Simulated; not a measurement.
# GaH₃+ (doublet): from Hartree-Fock to the top rungs at angle H3–Ga1–H4 = 160.8°, aug-cc-pVDZ, part 2 of 2

Gaussian basis; aug-cc-pVDZ, core rule «outside noble gas», up to 14 orbitals frozen. Earlier steps stand in the parts before.

## Step 10: CASSCF and NEVPT2, 3 electrons in 3 orbitals

in.yaml

```yaml
crystal:
  periodic: [false, false, false]
  atoms:
    - {symbol: Ga, position_ang: [0.000000, 0.021637, 0.000000]}
    - {symbol: H, position_ang: [0.000000, -2.050954, 0.000000]}
    - {symbol: H, position_ang: [0.000000, 0.277134, -1.510589]}
    - {symbol: H, position_ang: [0.000000, 0.277134, 1.510589]}
basis:
  gaussian: {orbitals: aug-cc-pVDZ}
total_charge: 1
magnetization: {spin_polarized: false, initial_magnetization: 1}
correlation: {method: sc_nevpt2, electrons: outside_noble_gas, active_space: {window: {electrons: 3, orbitals: 3}}}
```

Command:

```bash
$ dft run in.yaml --threads 1 --pin off --events-out ev --progress --plain --max-ram 2393MiB
```

What it wrote:

```text
Functional definition: HF
  name "HF"
  cite "Fock, Z. Phys. 61, 126 (1930) doi:10.1007/BF01340294"
  parent pbe
  exchange = exact_x
  correlation = 0
659 factors; integrals over basis functions are off by at most 5.6e-4 eV
mean field evaluation 1: about -52369.6679 eV, gradient 8.6e0 eV
mean field evaluation 2: about -52369.6684 eV, gradient 8.6e0 eV
mean field evaluation 4: about -52370.6463 eV, gradient 6.9e-1 eV
mean field evaluation 8: about -52370.6484 eV, gradient 1.6e-4 eV
mean field -52370.64844282 eV, -1924.5858321733 hartree, gradient 5.6e-7 eV, S^2 0.750000; 0 other end points of the search recorded, 0 dependent functions left out
reference -52370.64844282 eV, -1924.5858321733 hartree; 17, 16 occupied and 46, 47 virtual orbitals, 659 factors
state -52371.07530139 eV, -1924.6015189362 hartree
state -52371.07530139 eV, -1924.6015189362 hartree; corrected -52372.13659134 eV, -1924.6405206226 hartree
Total energy: -52372.13659134 eV, -1924.6405206226 hartree
```

Wall time 10 s (1 thread of Intel Xeon at 2.50GHz, shared host).

From the report: 9 determinants; active occupations 1.97, 1.00, 0.03.

## Step 11: CASSCF and MRCISD+Q, 5 electrons in 7 orbitals

in.yaml: that of step 10 with these lines changed.

```diff
@@ -11,2 +11,2 @@
 magnetization: {spin_polarized: false, initial_magnetization: 1}
-correlation: {method: sc_nevpt2, electrons: outside_noble_gas, active_space: {window: {electrons: 3, orbitals: 3}}}
+correlation: {method: fic_mrcisd_q, electrons: outside_noble_gas, active_space: {window: {electrons: 5, orbitals: 7}, shells: [{species: Ga, l: s, shell: 4}, {species: Ga, l: p, shell: 4}, {species: H, l: s, shell: 1}]}}
```

The command is unchanged.

What it wrote (excerpt; [...] marks lines left out):

```text
Functional definition: HF
  name "HF"
  cite "Fock, Z. Phys. 61, 126 (1930) doi:10.1007/BF01340294"
  parent pbe
[...]
1116 factors; integrals over basis functions are off by at most 2.5e-7 eV
[...]
mean field -52370.64852456 eV, -1924.5858351771 hartree, gradient 5.7e-7 eV, S^2 0.750000; 0 other end points of the search recorded, 0 dependent functions left out
reference -52370.64852456 eV, -1924.5858351771 hartree; 17, 16 occupied and 46, 47 virtual orbitals, 1116 factors
state -52371.72196659 eV, -1924.6252834441 hartree
contracted CI cycle   1: correlation 0.00000000 eV, 0.0000000000 hartree, residual 7.19e0 eV
contracted CI cycle   2: correlation -0.86853223 eV, -0.0319179708 hartree, residual 1.48e0 eV
contracted CI cycle   3: correlation -0.90487569 eV, -0.0332535683 hartree, residual 3.72e-1 eV
contracted CI cycle   4: correlation -0.90680062 eV, -0.0333243082 hartree, residual 8.65e-2 eV
contracted CI cycle   5: correlation -0.90690062 eV, -0.0333279831 hartree, residual 1.99e-2 eV
contracted CI cycle   6: correlation -0.90690634 eV, -0.0333281931 hartree, residual 4.44e-3 eV
contracted CI cycle   7: correlation -0.90690660 eV, -0.0333282030 hartree, residual 1.02e-3 eV
state -52371.72196659 eV, -1924.6252834441 hartree; corrected -52372.64704869 eV, -1924.6592795841 hartree
Total energy: -52372.64704869 eV, -1924.6592795841 hartree
Checks for a lower state left out: starts, orbital_swaps
```

It took 10 s on 1 thread of Intel Xeon at 2.50GHz, shared host.

From the report: 196 determinants; active occupations 1.97, 1.96, 1.00, 0.04, 0.01, 0.01, 0.01.

## Step 12: CASSCF and NEVPT2, 5 electrons in 7 orbitals

in.yaml

```yaml
crystal:
  periodic: [false, false, false]
  atoms:
    - {symbol: Ga, position_ang: [0.000000, 0.021637, 0.000000]}
    - {symbol: H, position_ang: [0.000000, -2.050954, 0.000000]}
    - {symbol: H, position_ang: [0.000000, 0.277134, -1.510589]}
    - {symbol: H, position_ang: [0.000000, 0.277134, 1.510589]}
basis:
  gaussian: {orbitals: aug-cc-pVDZ}
total_charge: 1
magnetization: {spin_polarized: false, initial_magnetization: 1}
correlation: {method: sc_nevpt2, electrons: outside_noble_gas, active_space: {window: {electrons: 5, orbitals: 7}, shells: [{species: Ga, l: s, shell: 4}, {species: Ga, l: p, shell: 4}, {species: H, l: s, shell: 1}]}}
```

The command is unchanged.

What it wrote:

```text
Functional definition: HF
  name "HF"
  cite "Fock, Z. Phys. 61, 126 (1930) doi:10.1007/BF01340294"
  parent pbe
  exchange = exact_x
  correlation = 0
1116 factors; integrals over basis functions are off by at most 2.5e-7 eV
mean field evaluation 1: about -52369.6680 eV, gradient 8.6e0 eV
mean field evaluation 2: about -52369.6685 eV, gradient 8.6e0 eV
mean field evaluation 4: about -52370.6463 eV, gradient 6.9e-1 eV
mean field evaluation 8: about -52370.6485 eV, gradient 1.6e-4 eV
mean field -52370.64852456 eV, -1924.5858351771 hartree, gradient 5.7e-7 eV, S^2 0.750000; 0 other end points of the search recorded, 0 dependent functions left out
reference -52370.64852456 eV, -1924.5858351771 hartree; 17, 16 occupied and 46, 47 virtual orbitals, 1116 factors
state -52371.72196659 eV, -1924.6252834441 hartree
state -52371.72196659 eV, -1924.6252834441 hartree; corrected -52372.39261458 eV, -1924.6499293030 hartree
Total energy: -52372.39261458 eV, -1924.6499293030 hartree
Checks for a lower state left out: starts, orbital_swaps
```

Run time: 8.5 s. Hardware: 1 thread of Intel Xeon at 2.50GHz, shared host.

From the report: 196 determinants; active occupations 1.97, 1.96, 1.00, 0.04, 0.01, 0.01, 0.01.

## Step 13: Full CI

in.yaml: that of step 12 with these lines changed.

```diff
@@ -11,2 +11,2 @@
 magnetization: {spin_polarized: false, initial_magnetization: 1}
-correlation: {method: sc_nevpt2, electrons: outside_noble_gas, active_space: {window: {electrons: 5, orbitals: 7}, shells: [{species: Ga, l: s, shell: 4}, {species: Ga, l: p, shell: 4}, {species: H, l: s, shell: 1}]}}
+correlation: {method: fci, electrons: outside_noble_gas}
```

Launched as before.

What it wrote:

```text
Functional definition: HF
  name "HF"
  cite "Fock, Z. Phys. 61, 126 (1930) doi:10.1007/BF01340294"
  parent pbe
  exchange = exact_x
  correlation = 0
1116 factors; integrals over basis functions are off by at most 2.5e-7 eV
mean field evaluation 1: about -52369.6680 eV, gradient 8.6e0 eV
mean field evaluation 2: about -52369.6685 eV, gradient 8.6e0 eV
mean field evaluation 4: about -52370.6463 eV, gradient 6.9e-1 eV
mean field evaluation 8: about -52370.6485 eV, gradient 1.6e-4 eV
mean field -52370.64852456 eV, -1924.5858351771 hartree, gradient 5.7e-7 eV, S^2 0.750000; 0 other end points of the search recorded, 0 dependent functions left out
mean field evaluation 16: about -52370.6638 eV, gradient 2.1e-1 eV
14 core orbitals not correlated: weight in the atoms' cores, before any rotation towards them, 0.998 or more for the frozen orbitals, at most 0.001 for the correlated occupied ones
reference -52370.64852456 eV, -1924.5858351771 hartree; 3, 2 occupied and 46, 47 virtual orbitals, 1116 factors
state -52372.63873227 eV, -1924.6589739613 hartree
Total energy: -52372.63873227 eV, -1924.6589739613 hartree
```

It took 1.8 min on 1 thread of Intel Xeon at 2.50GHz, shared host; peak memory 0.71 GiB.

From the report: 5,506,096 determinants, symmetry A1.

## Step 14: How many determinants matter

Natural occupations of the FCI state about the gap (report; correlated orbitals 1 to 10): 1.955, 1.941, 1.000, 0.037, 0.013, 0.012, 0.012, 0.007, 0.006, 0.004. The count of effectively unpaired electrons, Σ n²(2 − n)², is 1.03; a single determinant of this spin has 1.

## Step 15: The ladder

The yardstick is full CI for this spin, exact in this basis with these frozen cores. Rows without a time come out of other runs: HF, MP2 and CCSD of CCSD(T), CCSDT of CCSDT(Q), CASSCF and MRCISD of the multireference runs.

Differences are taken before rounding.

```csv
method,energy from the lowest RHF (meV),from FCI (meV),time
RHF,0.0,+1990.3,
UHF,-16.6,+1973.7,
RMP2,-1457.7,+532.6,
UMP2,-1463.6,+526.7,
RCCSD,-1955.7,+34.6,
UCCSD,-1956.5,+33.8,
RCCSD(T),-1979.7,+10.6,6.5 s
UCCSD(T),-1980.4,+9.9,4.8 s
BCCD(T),-1980.2,+10.1,7 s
RCCSDT,-1989.7,+0.6,
UCCSDT,-1990.3,0.0,
RCCSDT(Q),-1990.3,0.0,38 s
UCCSDT(Q),-1990.8,-0.5,36 s
CASSCF pair,-426.9,+1563.4,
NEVPT2 pair,-1488.1,+502.1,10 s
MRCISD pair,-1946.8,+43.5,
MRCISD+Q pair,-2010.3,-20.0,11 s
CASSCF valence,-1073.5,+916.8,
NEVPT2 valence,-1744.2,+246.1,8.5 s
MRCISD valence,-1980.4,+9.9,
MRCISD+Q valence,-1998.6,-8.3,10 s
FCI,-1990.3,0,1.8 min
```

Among the levels timed on like hardware and quicker than the yardstick, those that no quicker one beats, quickest first: UCCSD(T) (4.8 s, +9.9 meV); MRCISD+Q valence (10 s, -8.3 meV); UCCSDT(Q) (36 s, -0.5 meV); RCCSDT(Q) (38 s, 0.0 meV).

Not comparable, so not listed: CISD (they don't share determinant, frozen orbitals or solution with the rows shown, or repeat one).

## Step 16: What came out

The summary covers parts 1 to 2.

```
                         quantity                                                                                                                             value
         FCI below the RHF energy                                                                                                                        -1.9903 eV
                    RMP2 from FCI                                                                                                                        +532.6 meV
                    UMP2 from FCI                                                                                                                        +526.7 meV
                   RCCSD from FCI                                                                                                                         +34.6 meV
                RCCSD(T) from FCI                                                                                                                         +10.6 meV
                UCCSD(T) from FCI                                                                                                                          +9.9 meV
               RCCSDT(Q) from FCI                                                                                                                           0.0 meV
               UCCSDT(Q) from FCI                                                                                                                          -0.5 meV
             NEVPT2 pair from FCI                                                                                                                        +502.1 meV
           MRCISD+Q pair from FCI                                                                                                                         -20.0 meV
          NEVPT2 valence from FCI                                                                                                                        +246.1 meV
levels within 1 kcal/mol (43 meV)  RCCSD, UCCSD, RCCSD(T), UCCSD(T), BCCD(T), RCCSDT, UCCSDT, RCCSDT(Q), UCCSDT(Q), MRCISD+Q pair, MRCISD valence, MRCISD+Q valence
                    T1 diagnostic                                                                                                                             0.019
   effectively unpaired electrons                                                                                                                              1.03
```

What this shows: RCCSD(T) misses by +10.6 meV, 0.5 % of the correlation energy. MRCISD+Q pair, MRCISD+Q valence fall below full CI: the +Q correction isn't variational, and the cores differ from full CI's. One determinant dominates. Of the multireference levels listed MRCISD+Q valence comes nearest in total energy (-8.3 meV), which doesn't show that its space is the better one. These misses are within one basis, not against nature; the frozen cores of restricted and unrestricted runs differ, which can shift their rows.

RCCSDT(Q) reaches 0.0 meV from the reference in 38 s, where FCI took 1.8 min; the quickest level in the cost chart, UCCSD(T), takes 4.8 s and misses by 9.9 meV.
